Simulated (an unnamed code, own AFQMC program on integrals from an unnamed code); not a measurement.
# MgHSe (doublet): AFQMC on the coupled-cluster ladder at distance Se1–Mg2 = 6.711 Å, cc-pVDZ

Aim: compute MgHSe (doublet) with auxiliary-field quantum Monte Carlo on the same integrals as coupled cluster, and set the energies side by side.

The runs use the unnamed code, Gaussian basis, and an in-house AFQMC program on its integrals; all values are calculated; cc-pVDZ, frozen cores.

The runs, in order: PBE (unrestricted); r2SCAN (unrestricted); PBE0 (unrestricted); B3LYP (unrestricted); wB97M-V (unrestricted); B2PLYP (unrestricted); CCSD(T) on ROHF; CCSDT(Q) on ROHF; Phaseless AFQMC, CISD trial on ROHF; Phaseless AFQMC, single-determinant trial on ROHF; Phaseless AFQMC, CISD trial on ROHF; Phaseless AFQMC, single-determinant trial on ROHF; Phaseless AFQMC, CISD trial on ROHF; CCSD(T) on UHF; CCSDT(Q) on UHF; Phaseless AFQMC, CISD trial on UHF; Phaseless AFQMC, single-determinant trial on UHF; Phaseless AFQMC, single-determinant trial on UHF; Phaseless AFQMC, CISD trial on UHF.

13 further runs of the same task are left out: 5 that didn't finish, 8 set aside as unsound or not needed. Runs told in other sessions of the task aren't counted.

**1. The system**

The geometry derives from a PBE0/def2-TZVP stationary point (not a proven minimum). One bond is set to the value named and the two fragments are kept rigid. No spin-orbit coupling is included. The filled d shell of Se may be among the frozen orbitals whatever the setting's name suggests.

3 atoms, charge 0, spin multiplicity 2.

Atoms are counted from 1 here; the program's logs count them from 0.

Bond lengths: Mg2–H3 1.695 Å.

**2. PBE (unrestricted)**

The input, in.yaml:

```yaml
crystal:
  periodic: [false, false, false]
  atoms:
    - {symbol: Se, position_ang: [0.000000, 0.000000, 5.038867]}
    - {symbol: Mg, position_ang: [0.000000, 0.000000, -1.672133]}
    - {symbol: H, position_ang: [0.000000, 0.000000, -3.366733]}
basis:
  gaussian: {orbitals: cc-pVDZ}
magnetization: {spin_polarized: true, initial_magnetization: 1}
hamiltonian: {xc: {name: PBE}}
output: {orbitals: {seedname: orbitals}}
```

On the command line:

```bash
> dft run in.yaml --threads 1 --pin off --events-out ev --progress --plain --max-ram 1382MiB
```

The program printed, shortened:

```text
Functional definition: PBE
  name "PBE"
  cite "Perdew, Burke & Ernzerhof, Phys. Rev. Lett. 77, 3865 (1996) doi:10.1103/PhysRevLett.77.3865"
  parent pbe
[...]
532 factors; integrals over basis functions are off by at most 1.2e-3 eV
[...]
mean field -70792.89966350 eV, -2601.5910774828 hartree, gradient 8.5e-6 eV, S^2 1.600821; 13 other end points of the search recorded, 0 dependent functions left out
reference -70792.89971414 eV, -2601.5910793436 hartree; 24, 23 occupied and 26, 27 virtual orbitals, 532 factors
Total energy: -70792.89971414 eV, -2601.5910793436 hartree
```

It took 6.5 s on 1 thread of AMD EPYC 9R45 (Zen 5), shared host.

From the report: ⟨S²⟩ of the determinant 1.601 (pure doublet: 0.75). The determinant of PBE (⟨S²⟩ 1.60) is far from a pure spin state, so its energy mixes those of several spin states; that is harmless only where they are near-degenerate.

**3. r2SCAN (unrestricted)**

Edit in.yaml of step 2 so:

```diff
@@ -9,3 +9,2 @@
 magnetization: {spin_polarized: true, initial_magnetization: 1}
-hamiltonian: {xc: {name: PBE}}
-output: {orbitals: {seedname: orbitals}}
+hamiltonian: {xc: {name: r2SCAN}}
```

Same command.

The program printed, shortened:

```text
Functional definition: r2SCAN
  name "r2SCAN"
  cite "Furness, Kaplan, Ning, Perdew & Sun, J. Phys. Chem. Lett. 11, 8208 (2020) doi:10.1021/acs.jpclett.0c02405"
  cite "Furness, Kaplan, Ning, Perdew & Sun, J. Phys. Chem. Lett. 11, 9248 (2020) doi:10.1021/acs.jpclett.0c03077"
  parent r2scan
[...]
532 factors; integrals over basis functions are off by at most 1.2e-3 eV
[...]
mean field -70805.10845065 eV, -2602.0397421350 hartree, gradient 5.1e-6 eV, S^2 1.656410; 12 other end points of the search recorded, 0 dependent functions left out
reference -70805.10847450 eV, -2602.0397430115 hartree; 24, 23 occupied and 26, 27 virtual orbitals, 532 factors
Total energy: -70805.10847450 eV, -2602.0397430115 hartree
```

Wall time 12 s (1 thread of AMD EPYC 9R45 (Zen 5), shared host).

From the report: ⟨S²⟩ of the determinant 1.656 (pure doublet: 0.75). The determinant of r2SCAN (⟨S²⟩ 1.66) is far from a pure spin state, so its energy mixes those of several spin states; that is harmless only where they are near-degenerate.

**4. PBE0 (unrestricted)**

Edit in.yaml of step 3 so:

```diff
@@ -9,2 +9,3 @@
 magnetization: {spin_polarized: true, initial_magnetization: 1}
-hamiltonian: {xc: {name: r2SCAN}}
+hamiltonian: {xc: {name: PBE0}}
+output: {orbitals: {seedname: orbitals}}
```

Same command.

The program printed, shortened:

```text
Functional definition: PBE0
  name "PBE0"
  cite "Adamo & Barone, J. Chem. Phys. 110, 6158 (1999) doi:10.1063/1.478522"
  cite "Perdew, Burke & Ernzerhof, Phys. Rev. Lett. 77, 3865 (1996) doi:10.1103/PhysRevLett.77.3865"
  parent pbe
[...]
532 factors; integrals over basis functions are off by at most 1.2e-3 eV
[...]
mean field -70795.57778894 eV, -2601.6894967774 hartree, gradient 2.7e-6 eV, S^2 1.732503; 9 other end points of the search recorded, 0 dependent functions left out
reference -70795.57782644 eV, -2601.6894981556 hartree; 24, 23 occupied and 26, 27 virtual orbitals, 532 factors
Total energy: -70795.57782644 eV, -2601.6894981556 hartree
```

It took 4.8 s on 1 thread of AMD EPYC 9R45 (Zen 5), shared host.

From the report: ⟨S²⟩ of the determinant 1.733 (pure doublet: 0.75). The determinant of PBE0 (⟨S²⟩ 1.73) is far from a pure spin state, so its energy mixes those of several spin states; that is harmless only where they are near-degenerate.

**5. B3LYP (unrestricted)**

Edit in.yaml of step 4 so:

```diff
@@ -9,3 +9,2 @@
 magnetization: {spin_polarized: true, initial_magnetization: 1}
-hamiltonian: {xc: {name: PBE0}}
-output: {orbitals: {seedname: orbitals}}
+hamiltonian: {xc: {name: B3LYP}}
```

The command is unchanged.

The program printed, shortened:

```text
Functional definition: B3LYP
  name "B3LYP"
  cite "Stephens, Devlin, Chabalowski & Frisch, J. Phys. Chem. 98, 11623 (1994) doi:10.1021/j100096a001"
  cite "Becke, Phys. Rev. A 38, 3098 (1988) doi:10.1103/PhysRevA.38.3098"
  cite "Lee, Yang & Parr, Phys. Rev. B 37, 785 (1988) doi:10.1103/PhysRevB.37.785"
  cite "Vosko, Wilk & Nusair, Can. J. Phys. 58, 1200 (1980) doi:10.1139/p80-159"
[...]
532 factors; integrals over basis functions are off by at most 1.2e-3 eV
[...]
mean field -70807.89163685 eV, -2602.1420223415 hartree, gradient 3.6e-6 eV, S^2 1.681547; 14 other end points of the search recorded, 0 dependent functions left out
reference -70807.89191416 eV, -2602.1420325323 hartree; 24, 23 occupied and 26, 27 virtual orbitals, 532 factors
Total energy: -70807.89191416 eV, -2602.1420325323 hartree
```

Wall time 7.5 s (1 thread of AMD EPYC 9R45 (Zen 5), shared host).

From the report: ⟨S²⟩ of the determinant 1.682 (pure doublet: 0.75). The determinant of B3LYP (⟨S²⟩ 1.68) is far from a pure spin state, so its energy mixes those of several spin states; that is harmless only where they are near-degenerate.

**6. wB97M-V (unrestricted)**

Edit in.yaml of step 5 so:

```diff
@@ -9,2 +9,3 @@
 magnetization: {spin_polarized: true, initial_magnetization: 1}
-hamiltonian: {xc: {name: B3LYP}}
+hamiltonian: {xc: {name: wB97M-V}}
+output: {orbitals: {seedname: orbitals}}
```

Same command.

The program printed, shortened:

```text
Functional definition: wB97M-V
  name "wB97M-V"
  cite "Mardirossian & Head-Gordon, J. Chem. Phys. 144, 214110 (2016) doi:10.1063/1.4952647"
  cite "Becke, J. Chem. Phys. 107, 8554 (1997) doi:10.1063/1.475007"
  cite "Vydrov & Van Voorhis, J. Chem. Phys. 133, 244103 (2010) doi:10.1063/1.3521275"
  # Of w^i u^j: cxij and so on, Table III.
[...]
  gx(w, u) = 1 - cx + cx01*u + cx10*w
[...]
532 factors; integrals over basis functions are off by at most 1.2e-3 eV
155 factors; integrals over basis functions are off by at most 6.0e-4 eV
[...]
mean field -70802.06637473 eV, -2601.9279479072 hartree, gradient 8.2e-6 eV, S^2 1.753816; 5 other end points of the search recorded, 0 dependent functions left out
reference -70802.06642870 eV, -2601.9279498905 hartree; 24, 23 occupied and 26, 27 virtual orbitals, 532 factors
Total energy: -70802.06642870 eV, -2601.9279498905 hartree
```

Run time: 22 s. Hardware: 1 thread of AMD EPYC 9R45 (Zen 5), shared host; peak memory 0.3 GiB.

From the report: ⟨S²⟩ of the determinant 1.754 (pure doublet: 0.75). The determinant of wB97M-V (⟨S²⟩ 1.75) is far from a pure spin state, so its energy mixes those of several spin states; that is harmless only where they are near-degenerate.

**7. B2PLYP (unrestricted)**

Edit in.yaml of step 6 so:

```diff
@@ -9,3 +9,3 @@
 magnetization: {spin_polarized: true, initial_magnetization: 1}
-hamiltonian: {xc: {name: wB97M-V}}
-output: {orbitals: {seedname: orbitals}}
+hamiltonian: {xc: {name: B2PLYP}}
+correlation: {electrons: outside_noble_gas}
```

Launched as before.

The program printed, shortened:

```text
Functional definition: B2PLYP
  name "B2PLYP"
  cite "Grimme, J. Chem. Phys. 124, 034108 (2006) doi:10.1063/1.2148954"
  cite "Becke, Phys. Rev. A 38, 3098 (1988) doi:10.1103/PhysRevA.38.3098"
  cite "Lee, Yang & Parr, Phys. Rev. B 37, 785 (1988) doi:10.1103/PhysRevB.37.785"
[...]
532 factors; integrals over basis functions are off by at most 1.2e-3 eV
[...]
mean field -70790.67750004 eV, -2601.5094144817 hartree, gradient 1.7e-9 eV, S^2 1.758743; 6 other end points of the search recorded, 0 dependent functions left out
19 core orbitals not correlated: weight in the atoms' cores, before any rotation towards them, 1.000 or more for the frozen orbitals, at most 0.000 for the correlated occupied ones
reference -70790.67767404 eV, -2601.5094208763 hartree; 5, 4 occupied and 26, 27 virtual orbitals, 532 factors
second order -3.29160166 eV of doubles, -0.00000000 eV of singles
Total energy: -70791.56640649 eV, -2601.5420811913 hartree
```

It took 6 s on 1 thread of AMD EPYC 9R45 (Zen 5), shared host.

From the report: ⟨S²⟩ of the determinant 1.759 (pure doublet: 0.75). The determinant of B2PLYP (⟨S²⟩ 1.76) is far from a pure spin state, so its energy mixes those of several spin states; that is harmless only where they are near-degenerate.

**8. CCSD(T) on ROHF**

Edit in.yaml of step 7 so:

```diff
@@ -8,4 +8,3 @@
   gaussian: {orbitals: cc-pVDZ}
-magnetization: {spin_polarized: true, initial_magnetization: 1}
-hamiltonian: {xc: {name: B2PLYP}}
-correlation: {electrons: outside_noble_gas}
+magnetization: {spin_polarized: false, initial_magnetization: 1}
+correlation: {method: ccsd_t, electrons: outside_noble_gas, hamiltonian_folder: ham}
```

The command is unchanged.

The program printed, shortened:

```text
Functional definition: HF
  name "HF"
  cite "Fock, Z. Phys. 61, 126 (1930) doi:10.1007/BF01340294"
  parent pbe
[...]
532 factors; integrals over basis functions are off by at most 1.2e-3 eV
[...]
mean field -70745.99809347 eV, -2599.8674765753 hartree, gradient 5.0e-10 eV, S^2 0.750000; 13 other end points of the search recorded, 0 dependent functions left out
[...]
reference -70744.92123634 eV, -2599.8279028057 hartree; 5, 4 occupied and 26, 27 virtual orbitals, 532 factors
second order -4.57235026 eV of doubles, -0.07395435 eV of singles
cycle   1  -6.52765394 eV  change    2.3e-5 eV  update   1.6e-5
[...]
cycle   8  -6.52766841 eV  change    2.0e-6 eV  update   1.2e-6
perturbative correction -0.14436076 eV, -0.0053051601 hartree
WARN: these amplitudes may be one of several solutions (largest doubles amplitude 0.10, level shift 5.27 eV)
Total energy: -70751.59326552 eV, -2600.0730953553 hartree
```

Wall time 11 s (1 thread of AMD EPYC 9R45 (Zen 5), shared host).

From the report: correlation -6.6720 eV; T1 0.409; largest double amplitude 0.10. The report flags that the cluster equations may have other roots.

This run also writes the integrals to the folder ham.

**9. CCSDT(Q) on ROHF**

Edit in.yaml of step 8 so:

```diff
@@ -9,2 +9,2 @@
 magnetization: {spin_polarized: false, initial_magnetization: 1}
-correlation: {method: ccsd_t, electrons: outside_noble_gas, hamiltonian_folder: ham}
+correlation: {method: ccsdt_q, electrons: outside_noble_gas}
```

Same command.

The program printed, shortened:

```text
Functional definition: HF
  name "HF"
  cite "Fock, Z. Phys. 61, 126 (1930) doi:10.1007/BF01340294"
  parent pbe
[...]
884 factors; integrals over basis functions are off by at most 2.0e-7 eV
[...]
mean field -70745.99814408 eV, -2599.8674784349 hartree, gradient 1.8e-9 eV, S^2 0.750000; 14 other end points of the search recorded, 0 dependent functions left out
[...]
second order -4.57241586 eV of doubles, -0.07395445 eV of singles
cycle   1  -6.52771164 eV  change    1.1e-6 eV  update   3.3e-2
[...]
cycle  41  -6.57891853 eV  change   -2.3e-7 eV  update   2.3e-7
perturbative correction -0.00880404 eV, -0.0003235426 hartree
WARN: the results are in doubt because among natural orbitals the method converges to other amplitudes
Total energy: -70751.50898069 eV, -2600.0699979450 hartree
In doubt: among natural orbitals the method converges to other amplitudes
```

It took 36 s on 1 thread of AMD EPYC 9R45 (Zen 5), shared host; peak memory 0.44 GiB.

From the report: correlation -6.5877 eV; T1 0.403; largest double amplitude 0.10. Mind the lines of doubt at the end of the log.

**10. Phaseless AFQMC, CISD trial on ROHF**

It reads the integrals that the CCSD(T) run on this determinant wrote.

On the command line:

```bash
> afqmc ham --method phaseless --trial cisd --walkers 60 --populations 1 --least-time 40 --time-step 0.005 --steps-per-block 50 --equilibration-blocks 40 --max-blocks 300 --target-error 0.00072 --factor-cut 1e-05 --start spin_pure --seed 218 --release-times 0.24,0.51,0.99,1.62,2.4 --release-step 0.03 --release-every 4 --taylor-order 6
```

The program printed:

```text
orbitals 31  electrons 5 4  factors 183 of 532
reference energy -2599.82790281 Eh
CCSD correlation -0.21420300 Eh in 35 cycles, weight of the determinant in the CISD state 0.3803
energy of the start -2600.042102 Eh
 block  time / (1/Eh)  mean weight  energy / Eh
     1     0.250  0.9991  -2600.038280
     2     0.500  0.9988  -2600.037936
     3     0.750  1.0004  -2600.040303
     4     1.000  1.0004  -2600.043508
     5     1.250  1.0007  -2600.044214
     6     1.500  1.0008  -2600.042503
     7     1.750  1.0001  -2600.045427
     8     2.000  1.0009  -2600.049033
     9     2.250  1.0000  -2600.053364
    10     2.500  1.0004  -2600.058585
    17     4.250  1.0008  -2600.064927
    25     6.250  1.0003  -2600.046783
    33     8.250  0.9992  -2600.070805
    41    10.250  0.9995  -2600.048804
    49    12.250  0.9988  -2600.077804
    57    14.250  1.0006  -2600.075709
    65    16.250  1.0010  -2600.055797
    73    18.250  0.9996  -2600.058272
    81    20.250  1.0002  -2600.063345
    89    22.250  0.9974  -2600.047660
    97    24.250  0.9970  -2600.068175
   105    26.250  1.0002  -2600.045638
   113    28.250  0.9980  -2600.047416
   121    30.250  1.0013  -2600.070022
   129    32.250  1.0008  -2600.039115
   137    34.250  1.0009  -2600.036635
   145    36.250  0.9975  -2600.052970
   153    38.250  1.0000  -2600.060721
   161    40.250  1.0004  -2600.056286
   169    42.250  0.9999  -2600.047213
   177    44.250  1.0006  -2600.056316
   185    46.250  1.0024  -2600.044961
   193    48.250  1.0029  -2600.057445
   201    50.250  0.9992  -2600.051977
   209    52.250  0.9985  -2600.041022
   217    54.250  0.9981  -2600.042843
   225    56.250  1.0000  -2600.040172
   233    58.250  1.0005  -2600.032314
   241    60.250  1.0029  -2600.056944
   249    62.250  1.0009  -2600.046114
   257    64.250  0.9970  -2600.070614
   265    66.250  1.0005  -2600.053696
   273    68.250  1.0015  -2600.057599
   281    70.250  0.9989  -2600.054886
   289    72.250  0.9998  -2600.042060
   297    74.250  0.9990  -2600.039250
   305    76.250  1.0003  -2600.044455
   313    78.250  1.0045  -2600.049344
   321    80.250  1.0020  -2600.040338
   329    82.250  1.0008  -2600.049778
   337    84.250  0.9996  -2600.039287
blocks merged  error / Eh  count
     1  0.000845  300
     2  0.000927  150
     4  0.001023  75
     8  0.001191  37
    16  0.001331  18
    32  0.001665  9
released: time / (1/Eh)  energy / Eh  error  mean overlap
  0.24  -2600.052668  0.001478  1.0086
  0.51  -2600.052012  0.001501  1.0212
  0.99  -2600.054979  0.001904  1.0081
  1.62  -2600.053199  0.002300  0.9859
  2.40  -2600.055557  0.002030  1.0213
energy -2600.052509 +/- 0.001331 Eh
```

Energy -70751.0331 ± 0.0362 eV. Caveats: constraint bias not in the error; error above the target; amplitudes from another CCSD root; other roots. The error still grows with block length (0.0324 to 0.0453 eV), so the bar may be too small.

[end of part 1 of 3]
